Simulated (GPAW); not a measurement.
TeAs2:

```
Te As
1.0
    -3.55645    3.55645    2.94052
     3.55645   -3.55645    2.94052
     3.55645    3.55645   -2.94052
Te As
2 4
Direct
  0.00000 0.00000 0.00000
  0.75000 0.25000 0.50000
  0.87500 0.62500 0.25000
  0.37500 0.62500 0.75000
  0.37500 0.12500 0.75000
  0.37500 0.62500 0.25000
```

The cell comes from a database or a generator and needn't be the stable form of this composition.

```yaml
Program: GPAW 26.7.0
Task: relaxation of cell and atoms
Functional: PBEsol
Dispersion: D3(BJ)+ATM
Potentials_or_basis: PAW data sets generated in the run's folder for this functional
Cutoff: 600 eV
Basis: pw
k_mesh: 4 × 4 × 4
Occupations: fermi-dirac, width 0.05 eV
Spin: no spin polarisation
```

At the start: pressure -7.0 GPa; volume 24.80 Å³/atom.

Task: Where does the relaxation end?

Result: Over 7 steps the energy falls by 67.1 meV/atom and the volume is 22.02 Å³/atom (-11.2 %); space group I4_1/amd (No. 141, to 0.05 Å).

The path:
```csv
step,energy change (eV),largest force (eV/Å),pressure (GPa),volume (Å³)
1,0.0000,0.0000,-6.99,148.77
2,-0.0494,0.0000,-6.61,147.63
3,-0.3696,0.0000,-0.98,135.06
4,-0.3753,0.0000,0.02,133.35
5,-0.3767,0.0000,0.01,133.32
6,-0.3853,0.0001,0.01,131.11
7,-0.4025,0.0001,-0.04,132.12
```

Final structure:
```yaml
crystal:
  lattice:
    - [-3.39094, 3.39094, 2.87261]
    - [3.39094, -3.39094, 2.87261]
    - [3.39094, 3.39094, -2.87261]
  atoms:
    - { symbol: Te, position: [0.00000, 0.00000, 0.00000] }
    - { symbol: Te, position: [0.75000, 0.25000, 0.50000] }
    - { symbol: As, position: [0.87500, 0.62500, 0.25000] }
    - { symbol: As, position: [0.37500, 0.62500, 0.75000] }
    - { symbol: As, position: [0.37500, 0.12500, 0.75000] }
    - { symbol: As, position: [0.37500, 0.62500, 0.25000] }
```

Caveat: the real-space grid changes only in steps as the cell moves; pairwise dispersion overbinds metals, which lowers pressure and volume.

The GPAW run behind this (6 atoms in its input) took 2.7 min of wall time on one thread of Intel Xeon Platinum 8488C (Sapphire Rapids). The host was shared with other jobs, which can slow a run.
